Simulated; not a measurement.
Program: an electronic-structure code.

Input:

```yaml
accuracy: low
crystal:
  lattice:
    - [3.623864, 4.404394, 4.87529]
    - [3.623864, -4.404394, 4.87529]
    - [9.383151, 0.0, 0.0]
  atoms:
    - { symbol: Mg, position: [0.72191691, 0.56739863, 0.34021271] }
    - { symbol: Mg, position: [0.3462734, 0.8736757, 0.38596907] }
    - { symbol: Mg, position: [0.1506669, 0.58741536, 0.13977365] }
    - { symbol: Si, position: [0.00692028, 0.21005831, 0.18809518] }
    - { symbol: Si, position: [0.05557364, 0.24080404, 0.55218954] }
    - { symbol: Si, position: [0.49392149, 0.29757273, 0.29851616] }
    - { symbol: Si, position: [0.43828472, 0.25628486, 0.96439123] }
    - { symbol: O, position: [0.25008917, 0.18969359, 0.1673877] }
    - { symbol: O, position: [0.10514464, 0.99355627, 0.57773175] }
    - { symbol: O, position: [0.22964698, 0.37796734, 0.35150623] }
    - { symbol: O, position: [0.40901812, 0.51489783, 0.90379423] }
    - { symbol: O, position: [0.65228738, 0.20181529, 0.95624891] }
    - { symbol: O, position: [0.53454818, 0.06034218, 0.3478658] }
    - { symbol: O, position: [0.84002284, 0.30602603, 0.52856512] }
    - { symbol: O, position: [0.92341774, 0.43439629, 0.18279997] }
    - { symbol: O, position: [0.99666388, 0.18587477, 0.03581591] }
    - { symbol: O, position: [0.0779978, 0.2666387, 0.69730672] }
    - { symbol: O, position: [0.53624047, 0.32495433, 0.44942466] }
    - { symbol: O, position: [0.40223164, 0.21151148, 0.82627933] }
    - { symbol: Mg, position: [0.20966675, 0.03456551, 0.88081873] }
    - { symbol: Mg, position: [0.27836772, 0.45909171, 0.62090828] }
    - { symbol: Mg, position: [0.84879717, 0.36713828, 0.88082425] }
    - { symbol: Mg, position: [0.67128735, 0.08888018, 0.60819789] }
    - { symbol: Si, position: [0.51795898, 0.69795481, 0.69938571] }
    - { symbol: Si, position: [0.55734722, 0.73967126, 0.06000332] }
    - { symbol: Si, position: [0.99344185, 0.8050629, 0.81115106] }
    - { symbol: Si, position: [0.94475064, 0.77148706, 0.42637961] }
    - { symbol: O, position: [0.77632171, 0.64846479, 0.65491957] }
    - { symbol: O, position: [0.59055135, 0.47601686, 0.09314745] }
    - { symbol: O, position: [0.73974033, 0.86349374, 0.85688439] }
    - { symbol: O, position: [0.8925905, 0.02424913, 0.39549609] }
    - { symbol: O, position: [0.1610829, 0.69878487, 0.44090707] }
    - { symbol: O, position: [0.03280939, 0.5938515, 0.7903682] }
    - { symbol: O, position: [0.3357595, 0.7964493, 0.06177876] }
    - { symbol: O, position: [0.45920598, 0.91852149, 0.70921475] }
    - { symbol: O, position: [0.49402308, 0.66324542, 0.54978902] }
    - { symbol: O, position: [0.55769713, 0.74096462, 0.22541171] }
    - { symbol: O, position: [0.07019541, 0.81263879, 0.93323578] }
    - { symbol: O, position: [0.91026671, 0.73867677, 0.2917182] }
total_charge: -2
basis:
  ecutwfc: 420.0
kpoints:
  mp_grid: { grid: [2, 2, 1] }
hamiltonian:
  xc: pbesol
scf:
  occupations: { method: fermi_dirac, width: 0.05 }
  lower_state_search: "off"
  max_iter: 100
md:
  timestep: -0.5
  n_steps: 25
  ensemble: nvt_langevin
  temperature: 1120.0
  initial_velocities: maxwell_boltzmann
  seed: 270319
  friction: 0.005
```

Run as:

```bash
$ dft run input.yaml --threads 2 --pin off --max-ram 5120MiB --backend cpu --events-out ev --progress --plain --runs-dir out
```

Q: Does this input run?

A: The program refused the input.

```
Error: invalid value for `md.timestep`: must be finite and > 0; got -0.5 fs
```

Run time: the PBEsol dynamics run behind this (39 atoms in its input) lasted 0.03 s of wall time on 2 threads of Arm Neoverse V2. The host was shared, so the time is rough. The program was a development build.
